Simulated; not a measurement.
# FGeH₃Se₃: one molecule under many settings

How do the results and run time of FGeH₃Se₃ respond when the settings are drawn wide?

Program: an electronic-structure code, Gaussian basis. Level of theory: the settings change from run to run. These are calculated values, not measurements.

### 1 The relaxed structure

The structure was relaxed beforehand with PBE0-D4 in a triple-zeta def2 set.

8 atoms, charge 0, spin multiplicity 1.

Atoms are counted from 1 here; the program's logs count them from 0.

Bond lengths: F1–Ge2 1.740 Å, Ge2–Se3 2.337 Å, Ge2–Se4 2.341 Å, Ge2–Se5 2.337 Å, Se3–H6 1.469 Å, Se4–H7 1.469 Å, Se5–H8 1.470 Å. Angles: F1–Ge2–Se3 110.4°, F1–Ge2–Se4 100.4°, F1–Ge2–Se5 108.2°, Se3–Ge2–Se4 114.8°, Se3–Ge2–Se5 106.0°, Se4–Ge2–Se5 116.7°, Ge2–Se3–H6 91.1°, Ge2–Se4–H7 91.0°, Ge2–Se5–H8 91.0°.

### 2 B2GP-PLYP/pcseg-2

Set apart from the defaults: atoms shaken by 0.08 Å, density fitting with cc-pVTZ-jkfit, high accuracy, the search for lower states set to light.

Contents of in.yaml:

```yaml
crystal:
  periodic: [false, false, false]
  atoms:
    - {symbol: F, position_ang: [1.426479, -1.358213, -0.321119]}
    - {symbol: Ge, position_ang: [0.307272, -0.414377, 0.071048]}
    - {symbol: Se, position_ang: [1.039899, 0.828424, 1.884146]}
    - {symbol: Se, position_ang: [0.241052, 0.916101, -1.892307]}
    - {symbol: Se, position_ang: [-1.609374, -1.421756, 0.791776]}
    - {symbol: H, position_ang: [1.554919, 1.854166, 1.088791]}
    - {symbol: H, position_ang: [-1.093569, 1.747323, -1.208803]}
    - {symbol: H, position_ang: [-1.512488, -2.208963, -0.568628]}
basis:
  gaussian: {orbitals: pcseg-2, fitting: {mean_field: cc-pVTZ-jkfit}}
hamiltonian: {xc: {name: B2GP-PLYP}}
accuracy: high
scf: {lower_state_search: light}
output: {forces: true}
```

The run is started by

```
dft run in.yaml --threads 4 --pin off --events-out ev --progress --plain --max-ram 11315MiB
```

Output:

```text
Functional definition: B2GP-PLYP
  name "B2GP-PLYP"
  cite "Karton, Tarnopolsky, Lamère, Schatz & Martin, J. Phys. Chem. A 112, 12868 (2008) doi:10.1021/jp801805p"
  cite "Becke, Phys. Rev. A 38, 3098 (1988) doi:10.1103/PhysRevA.38.3098"
  cite "Lee, Yang & Parr, Phys. Rev. B 37, 785 (1988) doi:10.1103/PhysRevB.37.785"
  parameter a = 0.65
  parameter c = 0.36
  exchange = (1 - a)*b88_x + a*exact_x
  correlation = (1 - c)*lyp_c + c*(mp2_os + mp2_ss)
997 factors; integrals over basis functions are off by at most 8.3e-1 eV
mean field evaluation 1: about -255264.7033 eV, gradient 3.3e1 eV
mean field evaluation 2: about -255264.7015 eV, gradient 3.3e1 eV
mean field evaluation 4: about -255266.6421 eV, gradient 2.1e0 eV
mean field evaluation 8: about -255266.6591 eV, gradient 5.1e-2 eV
mean field evaluation 16: about -255266.6592 eV, gradient 1.5e-5 eV
mean field -255266.65915554 eV, -9380.8766980100 hartree, gradient 6.2e-8 eV, S^2 0.000000; 0 other end points of the search recorded, 0 dependent functions left out
37 core orbitals not correlated: weight in the atoms' cores, before any rotation towards them, 1.000 or more for the frozen orbitals, at most 0.000 for the correlated occupied ones
reference -255266.65917586 eV, -9380.8766987566 hartree; 36, 36 occupied and 171, 171 virtual orbitals, 997 factors
second order -34.11229680 eV of doubles, -0.00000000 eV of singles
the calculation of the forces begins
Total energy: -255278.93960270 eV, -9381.3279961193 hartree
Atom 0 at     1.426479    -1.358213    -0.321119 Å, force     8.357772    -7.675924    -2.933880 eV/Å
Atom 1 at     0.307272    -0.414377     0.071048 Å, force    -7.439806     8.004113     2.361548 eV/Å
Atom 2 at     1.039899     0.828424     1.884146 Å, force    -0.522052    -0.867940     1.552080 eV/Å
Atom 3 at     0.241052     0.916101    -1.892307 Å, force    -2.759623     1.475142     1.431973 eV/Å
Atom 4 at    -1.609374    -1.421756     0.791776 Å, force    -0.344967    -1.405929    -1.718268 eV/Å
Atom 5 at     1.554919     1.854166     1.088791 Å, force     0.621523     1.187635    -1.003698 eV/Å
Atom 6 at    -1.093569     1.747323    -1.208803 Å, force     2.460565    -1.477739    -1.354806 eV/Å
Atom 7 at    -1.512488    -2.208963    -0.568628 Å, force    -0.373413     0.760642     1.665050 eV/Å
Dipole moment:    -0.216527     0.034302    -0.087584 e Å
```

Wall time 53 s (4 threads of Arm Neoverse V2, shared host); peak memory 0.87 GiB.

Largest force 11.721 eV/Å, dipole 1.13 D.

### 3 B3LYP/aug-cc-pVTZ

Options: D4 dispersion.

Contents of in.yaml:

```yaml
crystal:
  periodic: [false, false, false]
  atoms:
    - {symbol: F, position_ang: [1.475337, -1.462067, -0.348938]}
    - {symbol: Ge, position_ang: [0.257281, -0.305576, 0.104552]}
    - {symbol: Se, position_ang: [0.932426, 0.889734, 1.996037]}
    - {symbol: Se, position_ang: [0.121504, 0.959227, -1.861016]}
    - {symbol: Se, position_ang: [-1.664945, -1.475907, 0.733086]}
    - {symbol: H, position_ang: [1.617851, 1.882054, 1.157863]}
    - {symbol: H, position_ang: [-1.020763, 1.713554, -1.326648]}
    - {symbol: H, position_ang: [-1.626692, -2.258220, -0.510637]}
basis:
  gaussian: {orbitals: aug-cc-pVTZ}
hamiltonian: {xc: {name: B3LYP}, dispersion: d4}
output: {forces: true}
```

The command is unchanged.

Output:

```text
Functional definition: B3LYP
  name "B3LYP"
  cite "Stephens, Devlin, Chabalowski & Frisch, J. Phys. Chem. 98, 11623 (1994) doi:10.1021/j100096a001"
  cite "Becke, Phys. Rev. A 38, 3098 (1988) doi:10.1103/PhysRevA.38.3098"
  cite "Lee, Yang & Parr, Phys. Rev. B 37, 785 (1988) doi:10.1103/PhysRevB.37.785"
  cite "Vosko, Wilk & Nusair, Can. J. Phys. 58, 1200 (1980) doi:10.1139/p80-159"
  parameter a0 = 0.2
  parameter ax = 0.72
  parameter ac = 0.81
  exchange = (1 - a0 - ax)*slater_x + ax*b88_x + a0*exact_x
  correlation = (1 - ac)*vwn_rpa_c + ac*lyp_c
2312 factors; their error is unknown
mean field evaluation 1: about -255342.7992 eV, gradient 4.3e1 eV
mean field evaluation 2: about -255335.4148 eV, gradient 8.5e1 eV
mean field evaluation 4: about -255345.5339 eV, gradient 3.3e0 eV
mean field evaluation 8: about -255346.4166 eV, gradient 6.1e-1 eV
mean field evaluation 16: about -255346.4169 eV, gradient 5.9e-5 eV
mean field -255346.41685085 eV, -9383.8077392511 hartree, gradient 6.0e-5 eV, S^2 0.000000; 0 other end points of the search recorded, 0 dependent functions left out
the calculation of the forces begins
reference -255346.41718248 eV, -9383.8077514382 hartree; 73, 73 occupied and 278, 278 virtual orbitals, 2312 factors
Total energy: -255346.94305129 eV, -9383.8270767606 hartree
Atom 0 at     1.475337    -1.462067    -0.348938 Å, force     0.276140    -0.261981    -0.090547 eV/Å
Atom 1 at     0.257281    -0.305576     0.104552 Å, force    -0.106372     0.100882     0.025808 eV/Å
Atom 2 at     0.932426     0.889734     1.996037 Å, force     0.083258     0.120459     0.275670 eV/Å
Atom 3 at     0.121504     0.959227    -1.861016 Å, force     0.021946     0.134374    -0.282045 eV/Å
Atom 4 at    -1.664945    -1.475907     0.733086 Å, force    -0.245353    -0.140963     0.119916 eV/Å
Atom 5 at     1.617851     1.882054     1.157863 Å, force     0.034129     0.050114    -0.009828 eV/Å
Atom 6 at    -1.020763     1.713554    -1.326648 Å, force    -0.045338     0.042208     0.005613 eV/Å
Atom 7 at    -1.626692    -2.258220    -0.510637 Å, force    -0.018409    -0.045093    -0.044586 eV/Å
Dipole moment:    -0.269568     0.293067    -0.024339 e Å
```

Wall time 30 s (4 threads of Arm Neoverse V2, shared host); peak memory 2.4 GiB.

Largest force 0.391 eV/Å, dipole 1.92 D.

### 4 B2PLYP/def2-TZVPD

Edit in.yaml of step 3 so:

```diff
@@ -12,4 +12,3 @@
 basis:
-  gaussian: {orbitals: aug-cc-pVTZ}
-hamiltonian: {xc: {name: B3LYP}, dispersion: d4}
-output: {forces: true}
+  gaussian: {orbitals: def2-TZVPD}
+hamiltonian: {xc: {name: B2PLYP}}
```

Same command.

Output:

```text
Functional definition: B2PLYP
  name "B2PLYP"
  cite "Grimme, J. Chem. Phys. 124, 034108 (2006) doi:10.1063/1.2148954"
  cite "Becke, Phys. Rev. A 38, 3098 (1988) doi:10.1103/PhysRevA.38.3098"
  cite "Lee, Yang & Parr, Phys. Rev. B 37, 785 (1988) doi:10.1103/PhysRevB.37.785"
  parameter a = 0.53
  parameter c = 0.27
  exchange = (1 - a)*b88_x + a*exact_x
  correlation = (1 - c)*lyp_c + c*(mp2_os + mp2_ss)
1930 factors; integrals over basis functions are off by at most 7.7e-4 eV
mean field evaluation 1: about -255281.3495 eV, gradient 3.7e1 eV
mean field evaluation 2: about -255281.4985 eV, gradient 3.7e1 eV
mean field evaluation 4: about -255283.8090 eV, gradient 2.3e0 eV
mean field evaluation 8: about -255283.8339 eV, gradient 4.6e-1 eV
mean field evaluation 16: about -255283.8343 eV, gradient 1.7e-4 eV
mean field -255283.83432493 eV, -9381.5078738435 hartree, gradient 3.9e-6 eV, S^2 0.000000; 0 other end points of the search recorded, 0 dependent functions left out
37 core orbitals not correlated: weight in the atoms' cores, before any rotation towards them, 1.000 or more for the frozen orbitals, at most 0.000 for the correlated occupied ones
reference -255283.83453596 eV, -9381.5078815985 hartree; 36, 36 occupied and 219, 219 virtual orbitals, 1930 factors
second order -43.17976313 eV of doubles, -0.00000000 eV of singles
Total energy: -255295.49307200 eV, -9381.9363248957 hartree
```

Run time: 23 s. Hardware: 4 threads of Arm Neoverse V2, shared host; peak memory 1.3 GiB.

### 5 r2SCANh/6-31G*

This run has multiplicity 3, restricted open-shell orbitals, a point charge of 2.00 e beside it.

Edit in.yaml of step 4 so:

```diff
@@ -12,3 +12,5 @@
 basis:
-  gaussian: {orbitals: def2-TZVPD}
-hamiltonian: {xc: {name: B2PLYP}}
+  gaussian: {orbitals: "6-31G*", point_charges: [{charge: 2.00, position_ang: [6.336, 0.725, 0.977]}]}
+magnetization: {spin_polarized: false, initial_magnetization: 2}
+hamiltonian: {xc: {name: r2SCANh}}
+output: {forces: true}
```

The command is unchanged.

Output:

```text
Functional definition: r2SCANh
  name "r2SCANh"
  cite "Bursch, Neugebauer, Ehlert & Grimme, J. Chem. Phys. 156, 134105 (2022) doi:10.1063/5.0086040"
  cite "Furness, Kaplan, Ning, Perdew & Sun, J. Phys. Chem. Lett. 11, 8208 (2020) doi:10.1021/acs.jpclett.0c02405"
  cite "Furness, Kaplan, Ning, Perdew & Sun, J. Phys. Chem. Lett. 11, 9248 (2020) doi:10.1021/acs.jpclett.0c03077"
  parent r2scan
  parameter a = 0.1
  parameter k0 = 0.174
  parameter k1 = 0.065
  parameter a1 = 4.9479
  exchange = (1 - a)*r2scan_x(k0 = k0, k1 = k1, a1 = a1) + a*exact_x
  correlation = r2scan_c
1524 factors; integrals over basis functions are off by at most 5.9e-4 eV
mean field evaluation 1: about -255293.5028 eV, gradient 4.0e1 eV
mean field evaluation 2: about -255293.5085 eV, gradient 4.0e1 eV
mean field evaluation 4: about -255294.7552 eV, gradient 2.3e1 eV
mean field evaluation 8: about -255297.7803 eV, gradient 1.5e0 eV
mean field evaluation 16: about -255297.7967 eV, gradient 1.0e-1 eV
mean field evaluation 32: about -255297.2676 eV, gradient 5.4e0 eV
mean field evaluation 64: about -255294.0275 eV, gradient 3.6e1 eV
mean field evaluation 96: about -255297.3139 eV, gradient 1.6e0 eV
mean field -255297.79679700 eV, -9382.0209852278 hartree, gradient 5.1e-6 eV, S^2 2.000000; 8 other end points of the search recorded, 0 dependent functions left out
the calculation of the forces begins
reference -255297.79681027 eV, -9382.0209857155 hartree; 74, 72 occupied and 87, 89 virtual orbitals, 1524 factors
Total energy: -255297.79681027 eV, -9382.0209857155 hartree
Atom 0 at     1.475337    -1.462067    -0.348938 Å, force     1.020109    -0.732221    -0.239970 eV/Å
Atom 1 at     0.257281    -0.305576     0.104552 Å, force     0.504246     0.133454     0.186415 eV/Å
Atom 2 at     0.932426     0.889734     1.996037 Å, force     0.755405     0.577358     2.145871 eV/Å
Atom 3 at     0.121504     0.959227    -1.861016 Å, force    -0.037992     1.270442    -2.721714 eV/Å
Atom 4 at    -1.664945    -1.475907     0.733086 Å, force    -2.061345    -1.308053     0.984439 eV/Å
Atom 5 at     1.617851     1.882054     1.157863 Å, force    -0.072559     0.123411    -0.427771 eV/Å
Atom 6 at    -1.020763     1.713554    -1.326648 Å, force     0.002150     0.039593     0.204098 eV/Å
Atom 7 at    -1.626692    -2.258220    -0.510637 Å, force     0.112910    -0.019841    -0.177016 eV/Å
Dipole moment:    -1.121671    -0.113012    -0.400934 e Å
```

Run time: 67 s. Hardware: 4 threads of Arm Neoverse V2, shared host; peak memory 1 GiB.

Largest force 3.004 eV/Å, dipole 5.75 D.

### 6 LC-wPBE/def2-TZVPD

This run has charge +1, multiplicity 2.

Edit in.yaml of step 5 so:

```diff
@@ -12,5 +12,5 @@
 basis:
-  gaussian: {orbitals: "6-31G*", point_charges: [{charge: 2.00, position_ang: [6.336, 0.725, 0.977]}]}
-magnetization: {spin_polarized: false, initial_magnetization: 2}
-hamiltonian: {xc: {name: r2SCANh}}
-output: {forces: true}
+  gaussian: {orbitals: def2-TZVPD}
+total_charge: 1
+magnetization: {spin_polarized: true, initial_magnetization: 1}
+hamiltonian: {xc: {name: LC-wPBE}}
```

Launched as before.

Output:

```text
Functional definition: LC-wPBE
  name "LC-wPBE"
  cite "Vydrov & Scuseria, J. Chem. Phys. 125, 234109 (2006) doi:10.1063/1.2409292"
  cite "Heyd & Scuseria, J. Chem. Phys. 120, 7274 (2004) doi:10.1063/1.1668634"
  cite "Ernzerhof & Perdew, J. Chem. Phys. 109, 3313 (1998) doi:10.1063/1.476928"
  cite "Perdew, Burke & Ernzerhof, Phys. Rev. Lett. 77, 3865 (1996) doi:10.1103/PhysRevLett.77.3865"
  parent pbe
  parameter omega = 0.4/bohr
  exchange = pbe_x_sr(omega) + exact_x_lr(omega)
  correlation = pbe_c
1992 factors; their error is unknown
626 factors; integrals over basis functions are off by at most 3.9e-5 eV
mean field evaluation 1: about -255286.1249 eV, gradient 4.5e1 eV
mean field evaluation 2: about -255274.1639 eV, gradient 7.8e1 eV
mean field evaluation 4: about -255292.2194 eV, gradient 3.8e0 eV
mean field evaluation 8: about -255292.3177 eV, gradient 4.3e-1 eV
mean field evaluation 16: about -255292.4350 eV, gradient 6.6e-2 eV
mean field evaluation 32: about -255292.0645 eV, gradient 1.9e0 eV
mean field -255292.39641873 eV, -9381.8225249868 hartree, gradient 2.4e-5 eV, S^2 0.758627; 4 other end points of the search recorded, 0 dependent functions left out
reference -255292.39641874 eV, -9381.8225249872 hartree; 73, 72 occupied and 219, 220 virtual orbitals, 1992 factors
Total energy: -255292.39641874 eV, -9381.8225249872 hartree
```

Run time: 49 s. Hardware: 4 threads of Arm Neoverse V2, shared host; peak memory 1.6 GiB.

⟨S²⟩ 0.759.

(Continued in part 2 of 2.)
